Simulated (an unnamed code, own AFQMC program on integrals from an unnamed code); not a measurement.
**TiB (doublet): quantum Monte Carlo beside coupled cluster at distance Ti1–B2 = 2.158 Å, def2-SVP**

Aim: compute TiB (doublet) with auxiliary-field quantum Monte Carlo on the same integrals as coupled cluster, and set the energies side by side.

Method: def2-SVP, frozen cores; program: unnamed code, Gaussian basis, and an in-house AFQMC program on its integrals; all values are calculated.

To be run: PBE (unrestricted); r2SCAN (unrestricted); PBE0 (unrestricted); B3LYP (unrestricted); B2PLYP (unrestricted); Phaseless AFQMC, single-determinant trial on UHF; CCSD(T) on ROHF; Phaseless AFQMC, CISD trial on ROHF; Phaseless AFQMC, single-determinant trial on ROHF.

20 further runs of the same task are left out: 2 for a known fault of the program, 18 that didn't finish.

### 1 The geometry

The geometry derives from a PBE0/def2-TZVP stationary point (not a proven minimum). One bond is set to the value named and the two fragments are kept rigid.

2 atoms, charge 0, spin multiplicity 2.

Atoms are counted from 1 here; the program's logs count them from 0.

Bond lengths: Ti1–B2 2.158 Å.

### 2 PBE (unrestricted)

Input file in.yaml:

```yaml
crystal:
  periodic: [false, false, false]
  atoms:
    - {symbol: Ti, position_ang: [0.000000, 0.000000, 0.000000]}
    - {symbol: B, position_ang: [0.000000, 0.000000, 2.157871]}
basis:
  gaussian: {orbitals: def2-SVP}
magnetization: {spin_polarized: true, initial_magnetization: 1}
hamiltonian: {xc: {name: PBE}}
output: {orbitals: {seedname: orbitals}}
```

Launch:

```
$ dft run in.yaml --threads 1 --pin off --events-out ev --progress --plain --max-ram 1382MiB
```

The log of the run:

```text
Functional definition: PBE
  name "PBE"
  cite "Perdew, Burke & Ernzerhof, Phys. Rev. Lett. 77, 3865 (1996) doi:10.1103/PhysRevLett.77.3865"
  parent pbe
  parameter kappa = 0.804
  parameter beta = 0.06672455060314922
  exchange = pbe_x(kappa = kappa, mu = beta*pi^2/3)
  correlation = pbe_c(beta = beta)
534 factors; their error is unknown
mean field evaluation 1: about -23766.1699 eV, gradient 3.2e1 eV
mean field evaluation 2: about -23729.3455 eV, gradient 5.8e1 eV
mean field evaluation 4: about -23756.5267 eV, gradient 3.4e1 eV
mean field evaluation 8: about -23773.0579 eV, gradient 1.8e-1 eV
mean field evaluation 16: about -23773.5063 eV, gradient 5.8e-1 eV
mean field evaluation 32: about -23773.4846 eV, gradient 2.5e0 eV
mean field evaluation 64: about -23752.0071 eV, gradient 8.7e1 eV
mean field evaluation 96: about -23773.4249 eV, gradient 1.3e-5 eV
mean field evaluation 128: about -23773.5852 eV, gradient 4.3e-1 eV
mean field evaluation 160: about -23773.6308 eV, gradient 9.0e-3 eV
mean field evaluation 192: about -23756.4276 eV, gradient 8.6e1 eV
mean field evaluation 224: about -23759.1444 eV, gradient 8.4e1 eV
mean field evaluation 256: about -23772.1235 eV, gradient 3.1e0 eV
mean field evaluation 288: about -23773.5810 eV, gradient 4.1e-2 eV
mean field evaluation 320: about -23773.4316 eV, gradient 5.5e-3 eV
mean field evaluation 352: about -23773.5226 eV, gradient 7.5e-2 eV
mean field evaluation 384: about -23773.0938 eV, gradient 1.1e0 eV
mean field evaluation 416: about -23773.5850 eV, gradient 8.6e-1 eV
mean field evaluation 448: about -23771.7198 eV, gradient 7.8e0 eV
mean field evaluation 480: about -23773.0629 eV, gradient 2.8e0 eV
mean field evaluation 512: about -23773.4864 eV, gradient 2.3e-2 eV
mean field evaluation 544: about -23772.5728 eV, gradient 6.8e0 eV
mean field evaluation 576: about -23773.6186 eV, gradient 1.1e0 eV
mean field evaluation 608: about -23772.5183 eV, gradient 5.7e-1 eV
mean field evaluation 640: about -23773.5027 eV, gradient 1.0e-1 eV
mean field -23773.63083240 eV, -873.6648187450 hartree, gradient 2.6e-6 eV, S^2 2.730698; 36 other end points of the search recorded, 0 dependent functions left out
reference -23773.63088016 eV, -873.6648205002 hartree; 14, 13 occupied and 31, 32 virtual orbitals, 534 factors
Total energy: -23773.63088016 eV, -873.6648205002 hartree
```

Run time: 96 s. Hardware: 1 thread of Arm Neoverse V1, shared host.

From the report: ⟨S²⟩ of the determinant 2.731 (pure doublet: 0.75). The determinant is far from a pure spin state, so its energy mixes those of several spin states (harmless only where they are near-degenerate, as at dissociation).

### 3 r2SCAN (unrestricted)

Changes to in.yaml since step 2:

```diff
@@ -8,3 +8,2 @@
 magnetization: {spin_polarized: true, initial_magnetization: 1}
-hamiltonian: {xc: {name: PBE}}
-output: {orbitals: {seedname: orbitals}}
+hamiltonian: {xc: {name: r2SCAN}}
```

Launched as before.

The log of the run:

```text
Functional definition: r2SCAN
  name "r2SCAN"
  cite "Furness, Kaplan, Ning, Perdew & Sun, J. Phys. Chem. Lett. 11, 8208 (2020) doi:10.1021/acs.jpclett.0c02405"
  cite "Furness, Kaplan, Ning, Perdew & Sun, J. Phys. Chem. Lett. 11, 9248 (2020) doi:10.1021/acs.jpclett.0c03077"
  parent r2scan
  parameter k0 = 0.174
  parameter k1 = 0.065
  parameter a1 = 4.9479
  exchange = r2scan_x(k0 = k0, k1 = k1, a1 = a1)
  correlation = r2scan_c
534 factors; their error is unknown
mean field evaluation 1: about -23773.7186 eV, gradient 2.5e1 eV
mean field evaluation 2: about -23746.6011 eV, gradient 4.9e1 eV
mean field evaluation 4: about -23746.7857 eV, gradient 6.3e1 eV
mean field evaluation 8: about -23778.7552 eV, gradient 8.7e-1 eV
mean field evaluation 16: about -23779.5431 eV, gradient 5.1e-1 eV
mean field evaluation 32: about -23756.8998 eV, gradient 8.8e1 eV
mean field evaluation 64: about -23779.2799 eV, gradient 2.4e-6 eV
mean field evaluation 96: about -23767.9346 eV, gradient 3.0e1 eV
mean field evaluation 128: about -23776.2591 eV, gradient 1.2e1 eV
mean field evaluation 160: about -23776.3985 eV, gradient 1.2e1 eV
mean field evaluation 192: about -23763.4391 eV, gradient 8.6e1 eV
mean field evaluation 224: about -23778.7875 eV, gradient 6.1e-5 eV
mean field evaluation 256: about -23779.3079 eV, gradient 3.2e-3 eV
mean field evaluation 288: about -23779.5326 eV, gradient 8.6e-2 eV
mean field evaluation 320: about -23779.3103 eV, gradient 8.0e-1 eV
mean field evaluation 352: about -23778.8293 eV, gradient 5.9e-1 eV
mean field evaluation 384: about -23778.3696 eV, gradient 8.0e0 eV
mean field evaluation 416: about -23779.5572 eV, gradient 1.3e-1 eV
mean field evaluation 448: about -23779.1693 eV, gradient 3.0e0 eV
mean field evaluation 480: about -23779.5108 eV, gradient 1.2e-3 eV
mean field evaluation 512: about -23779.5643 eV, gradient 4.0e-2 eV
mean field -23779.56120813 eV, -873.8827560333 hartree, gradient 1.6e-6 eV, S^2 2.709360; 30 other end points of the search recorded, 0 dependent functions left out
reference -23779.56123342 eV, -873.8827569626 hartree; 14, 13 occupied and 31, 32 virtual orbitals, 534 factors
Total energy: -23779.56123342 eV, -873.8827569626 hartree
```

Wall time 2.7 min (1 thread of Arm Neoverse V1, shared host).

From the report: ⟨S²⟩ of the determinant 2.709 (pure doublet: 0.75). The determinant is far from a pure spin state, so its energy mixes those of several spin states (harmless only where they are near-degenerate, as at dissociation).

### 4 PBE0 (unrestricted)

Changes to in.yaml since step 3:

```diff
@@ -8,2 +8,3 @@
 magnetization: {spin_polarized: true, initial_magnetization: 1}
-hamiltonian: {xc: {name: r2SCAN}}
+hamiltonian: {xc: {name: PBE0}}
+output: {orbitals: {seedname: orbitals}}
```

Same command.

The log of the run:

```text
Functional definition: PBE0
  name "PBE0"
  cite "Adamo & Barone, J. Chem. Phys. 110, 6158 (1999) doi:10.1063/1.478522"
  cite "Perdew, Burke & Ernzerhof, Phys. Rev. Lett. 77, 3865 (1996) doi:10.1103/PhysRevLett.77.3865"
  parent pbe
  parameter a = 0.25
  parameter kappa = 0.804
  parameter beta = 0.06672455060314922
  exchange = (1 - a)*pbe_x(kappa = kappa, mu = beta*pi^2/3) + a*exact_x
  correlation = pbe_c(beta = beta)
494 factors; integrals over basis functions are off by at most 1.3e-3 eV
mean field evaluation 1: about -23768.5050 eV, gradient 2.2e1 eV
mean field evaluation 2: about -23750.4097 eV, gradient 4.8e1 eV
mean field evaluation 4: about -23773.0110 eV, gradient 5.6e0 eV
mean field evaluation 8: about -23773.3049 eV, gradient 3.5e-1 eV
mean field evaluation 16: about -23773.8921 eV, gradient 8.4e-1 eV
mean field evaluation 32: about -23774.2227 eV, gradient 3.4e-2 eV
mean field evaluation 64: about -23759.8600 eV, gradient 8.8e1 eV
mean field evaluation 96: about -23773.9244 eV, gradient 2.7e-2 eV
mean field evaluation 128: about -23774.2125 eV, gradient 2.2e-1 eV
mean field evaluation 160: about -23772.6896 eV, gradient 6.4e-1 eV
mean field evaluation 192: about -23773.9136 eV, gradient 3.5e-2 eV
mean field evaluation 224: about -23773.5801 eV, gradient 4.4e-2 eV
mean field evaluation 256: about -23773.7228 eV, gradient 1.9e-4 eV
mean field evaluation 288: about -23774.2125 eV, gradient 1.0e-1 eV
mean field evaluation 320: about -23773.7543 eV, gradient 5.6e-1 eV
mean field evaluation 352: about -23773.8720 eV, gradient 4.3e-3 eV
mean field evaluation 384: about -23773.8497 eV, gradient 1.9e-1 eV
mean field evaluation 416: about -23774.2177 eV, gradient 1.0e-1 eV
mean field evaluation 448: about -23774.1150 eV, gradient 8.8e-2 eV
mean field -23774.22289772 eV, -873.6865767440 hartree, gradient 6.4e-6 eV, S^2 2.661774; 22 other end points of the search recorded, 0 dependent functions left out
reference -23774.22293355 eV, -873.6865780610 hartree; 14, 13 occupied and 31, 32 virtual orbitals, 494 factors
Total energy: -23774.22293355 eV, -873.6865780610 hartree
```

Wall time 65 s (1 thread of Arm Neoverse V1, shared host).

From the report: ⟨S²⟩ of the determinant 2.662 (pure doublet: 0.75). The determinant is far from a pure spin state, so its energy mixes those of several spin states (harmless only where they are near-degenerate, as at dissociation).

### 5 B3LYP (unrestricted)

Changes to in.yaml since step 4:

```diff
@@ -8,3 +8,2 @@
 magnetization: {spin_polarized: true, initial_magnetization: 1}
-hamiltonian: {xc: {name: PBE0}}
-output: {orbitals: {seedname: orbitals}}
+hamiltonian: {xc: {name: B3LYP}}
```

The command is unchanged.

The log of the run:

```text
Functional definition: B3LYP
  name "B3LYP"
  cite "Stephens, Devlin, Chabalowski & Frisch, J. Phys. Chem. 98, 11623 (1994) doi:10.1021/j100096a001"
  cite "Becke, Phys. Rev. A 38, 3098 (1988) doi:10.1103/PhysRevA.38.3098"
  cite "Lee, Yang & Parr, Phys. Rev. B 37, 785 (1988) doi:10.1103/PhysRevB.37.785"
  cite "Vosko, Wilk & Nusair, Can. J. Phys. 58, 1200 (1980) doi:10.1139/p80-159"
  parameter a0 = 0.2
  parameter ax = 0.72
  parameter ac = 0.81
  exchange = (1 - a0 - ax)*slater_x + ax*b88_x + a0*exact_x
  correlation = (1 - ac)*vwn_rpa_c + ac*lyp_c
494 factors; integrals over basis functions are off by at most 1.3e-3 eV
mean field evaluation 1: about -23775.7864 eV, gradient 2.1e1 eV
mean field evaluation 2: about -23766.3230 eV, gradient 3.6e1 eV
mean field evaluation 4: about -23780.3182 eV, gradient 4.8e0 eV
mean field evaluation 8: about -23780.5755 eV, gradient 6.8e-1 eV
mean field evaluation 16: about -23780.8186 eV, gradient 2.1e-1 eV
mean field evaluation 32: about -23781.0401 eV, gradient 1.2e-2 eV
mean field evaluation 64: about -23743.5544 eV, gradient 6.7e1 eV
mean field evaluation 96: about -23781.2328 eV, gradient 2.2e-2 eV
mean field evaluation 128: about -23781.2213 eV, gradient 2.0e-1 eV
mean field evaluation 160: about -23778.3995 eV, gradient 1.1e1 eV
mean field evaluation 192: about -23778.1733 eV, gradient 1.6e1 eV
mean field evaluation 224: about -23776.4605 eV, gradient 2.1e1 eV
mean field evaluation 256: about -23780.8801 eV, gradient 8.9e-6 eV
mean field evaluation 288: about -23781.0127 eV, gradient 2.9e0 eV
mean field evaluation 320: about -23781.0362 eV, gradient 1.0e-1 eV
mean field evaluation 352: about -23780.7910 eV, gradient 3.9e-2 eV
mean field evaluation 384: about -23781.0098 eV, gradient 6.5e-2 eV
mean field evaluation 416: about -23781.1937 eV, gradient 4.8e-1 eV
mean field evaluation 448: about -23781.1561 eV, gradient 2.0e-1 eV
mean field evaluation 480: about -23781.2053 eV, gradient 4.7e-1 eV
mean field evaluation 512: about -23780.9521 eV, gradient 1.6e-1 eV
mean field evaluation 544: about -23781.2133 eV, gradient 1.4e-1 eV
mean field evaluation 576: about -23781.2163 eV, gradient 6.0e-1 eV
mean field -23781.23279598 eV, -873.9441857538 hartree, gradient 3.9e-6 eV, S^2 2.619792; 28 other end points of the search recorded, 0 dependent functions left out
reference -23781.23299290 eV, -873.9441929903 hartree; 14, 13 occupied and 31, 32 virtual orbitals, 494 factors
Total energy: -23781.23299290 eV, -873.9441929903 hartree
```

Wall time 83 s (1 thread of Arm Neoverse V1, shared host).

From the report: ⟨S²⟩ of the determinant 2.620 (pure doublet: 0.75). The determinant is far from a pure spin state, so its energy mixes those of several spin states (harmless only where they are near-degenerate, as at dissociation).

### 6 B2PLYP (unrestricted)

Changes to in.yaml since step 5:

```diff
@@ -8,2 +8,3 @@
 magnetization: {spin_polarized: true, initial_magnetization: 1}
-hamiltonian: {xc: {name: B3LYP}}
+hamiltonian: {xc: {name: B2PLYP}}
+correlation: {electrons: outside_noble_gas}
```

The command is unchanged.

The log of the run:

```text
Functional definition: B2PLYP
  name "B2PLYP"
  cite "Grimme, J. Chem. Phys. 124, 034108 (2006) doi:10.1063/1.2148954"
  cite "Becke, Phys. Rev. A 38, 3098 (1988) doi:10.1103/PhysRevA.38.3098"
  cite "Lee, Yang & Parr, Phys. Rev. B 37, 785 (1988) doi:10.1103/PhysRevB.37.785"
  parameter a = 0.53
  parameter c = 0.27
  exchange = (1 - a)*b88_x + a*exact_x
  correlation = (1 - c)*lyp_c + c*(mp2_os + mp2_ss)
494 factors; integrals over basis functions are off by at most 1.3e-3 eV
mean field evaluation 1: about -23762.0846 eV, gradient 3.3e1 eV
mean field evaluation 2: about -23762.1385 eV, gradient 3.3e1 eV
mean field evaluation 4: about -23766.5310 eV, gradient 2.0e1 eV
mean field evaluation 8: about -23770.3037 eV, gradient 5.7e-1 eV
mean field evaluation 16: about -23770.7067 eV, gradient 4.4e0 eV
mean field evaluation 32: about -23771.9370 eV, gradient 1.5e-2 eV
mean field evaluation 64: about -23765.3447 eV, gradient 2.5e1 eV
mean field evaluation 96: about -23771.9371 eV, gradient 2.2e-2 eV
mean field evaluation 128: about -23771.9360 eV, gradient 2.0e-1 eV
mean field evaluation 160: about -23771.5896 eV, gradient 3.6e-2 eV
mean field evaluation 192: about -23762.0846 eV, gradient 3.3e1 eV
mean field evaluation 224: about -23767.6189 eV, gradient 1.0e1 eV
mean field evaluation 256: about -23771.4664 eV, gradient 6.2e-1 eV
mean field evaluation 288: about -23771.9303 eV, gradient 6.6e-1 eV
mean field evaluation 320: about -23771.9074 eV, gradient 2.4e-1 eV
mean field evaluation 352: about -23771.5890 eV, gradient 2.7e-2 eV
mean field evaluation 384: about -23771.5809 eV, gradient 9.4e-4 eV
mean field evaluation 416: about -23771.4651 eV, gradient 3.6e-2 eV
mean field evaluation 448: about -23770.4728 eV, gradient 6.8e0 eV
mean field evaluation 480: about -23771.9371 eV, gradient 6.5e-2 eV
mean field evaluation 512: about -23771.5806 eV, gradient 6.4e-2 eV
mean field evaluation 544: about -23731.6926 eV, gradient 5.9e1 eV
mean field evaluation 576: about -23771.4305 eV, gradient 1.2e-1 eV
mean field -23771.93721393 eV, -873.6025794140 hartree, gradient 3.0e-8 eV, S^2 2.589581; 31 other end points of the search recorded, 0 dependent functions left out
10 core orbitals not correlated: weight in the atoms' cores, before any rotation towards them, 1.000 or more for the frozen orbitals, at most 0.000 for the correlated occupied ones
reference -23771.93733626 eV, -873.6025839096 hartree; 4, 3 occupied and 31, 32 virtual orbitals, 494 factors
second order -2.86517622 eV of doubles, -0.00000000 eV of singles
Total energy: -23772.71093384 eV, -873.6310130963 hartree
```

It took 95 s on 1 thread of Arm Neoverse V1, shared host.

From the report: ⟨S²⟩ of the determinant 2.590 (pure doublet: 0.75). The determinant is far from a pure spin state, so its energy mixes those of several spin states (harmless only where they are near-degenerate, as at dissociation).

### 7 Phaseless AFQMC, single-determinant trial on UHF

It reads the integrals that the CCSD(T) run on this determinant wrote.

Launch:

```
$ afqmc ham --method phaseless --trial hf --walkers 120 --populations 1 --least-time 40 --time-step 0.005 --steps-per-block 20 --equilibration-blocks 160 --max-blocks 600 --target-error 0.0009600000000000001 --factor-cut 1e-05 --start spin_pure --seed 6347 --taylor-order 6
```

The log of the run:

```text
orbitals 35  electrons 4 3  factors 299 of 494
reference energy -872.78135196 Eh
CCSD correlation -0.12281829 Eh in 34 cycles, weight of the determinant in the CISD state 0.6258
energy of the start -872.773330 Eh
 block  time / (1/Eh)  mean weight  energy / Eh
     1     0.100  0.9996  -872.785758
     2     0.200  1.0003  -872.797659
     3     0.300  1.0009  -872.807128
     4     0.400  1.0009  -872.817447
     5     0.500  1.0010  -872.821419
     6     0.600  1.0009  -872.824847
     7     0.700  1.0006  -872.829542
     8     0.800  1.0003  -872.833500
     9     0.900  0.9992  -872.833560
    10     1.000  1.0002  -872.839619
    20     2.000  0.9997  -872.865732
    39     3.900  1.0006  -872.880975
    58     5.800  0.9992  -872.883938
    77     7.700  0.9951  -872.914868
    96     9.600  1.0007  -872.882175
   115    11.500  1.0000  -872.883982
   134    13.400  1.0011  -872.860535
   153    15.300  1.0022  -872.866172
   172    17.200  0.9968  -872.877956
   191    19.100  0.9998  -872.890200
   210    21.000  1.0000  -872.868691
   229    22.900  1.0018  -872.890719
   248    24.800  1.0003  -872.899225
   267    26.700  1.0010  -872.886040
   286    28.600  1.0039  -872.891543
   305    30.500  0.9974  -872.893080
   324    32.400  1.0027  -872.879890
   343    34.300  1.0005  -872.880490
   362    36.200  1.0017  -872.882441
   381    38.100  0.9995  -872.873325
   400    40.000  1.0022  -872.874241
   419    41.900  1.0000  -872.903101
   438    43.800  1.0002  -872.865818
   457    45.700  0.9992  -872.897846
   476    47.600  1.0018  -872.910732
   495    49.500  0.9984  -872.899816
   514    51.400  0.9992  -872.884019
   533    53.300  1.0003  -872.895868
   552    55.200  1.0006  -872.887361
   571    57.100  1.0001  -872.896789
   590    59.000  1.0029  -872.888547
   609    60.900  0.9953  -872.906433
   628    62.800  1.0011  -872.879846
   647    64.700  1.0005  -872.903929
   666    66.600  1.0003  -872.874036
   685    68.500  1.0019  -872.891953
   704    70.400  1.0007  -872.878023
   723    72.300  0.9999  -872.897779
   742    74.200  1.0002  -872.888181
blocks merged  error / Eh  count
     1  0.000520  600
     2  0.000676  300
     4  0.000872  150
     8  0.001070  75
    16  0.001225  37
    32  0.001343  18
    64  0.001236  9
energy -872.889233 +/- 0.001343 Eh
```

Energy -23752.5261 ± 0.0365 eV. 

(Continued in part 2 of 2.)
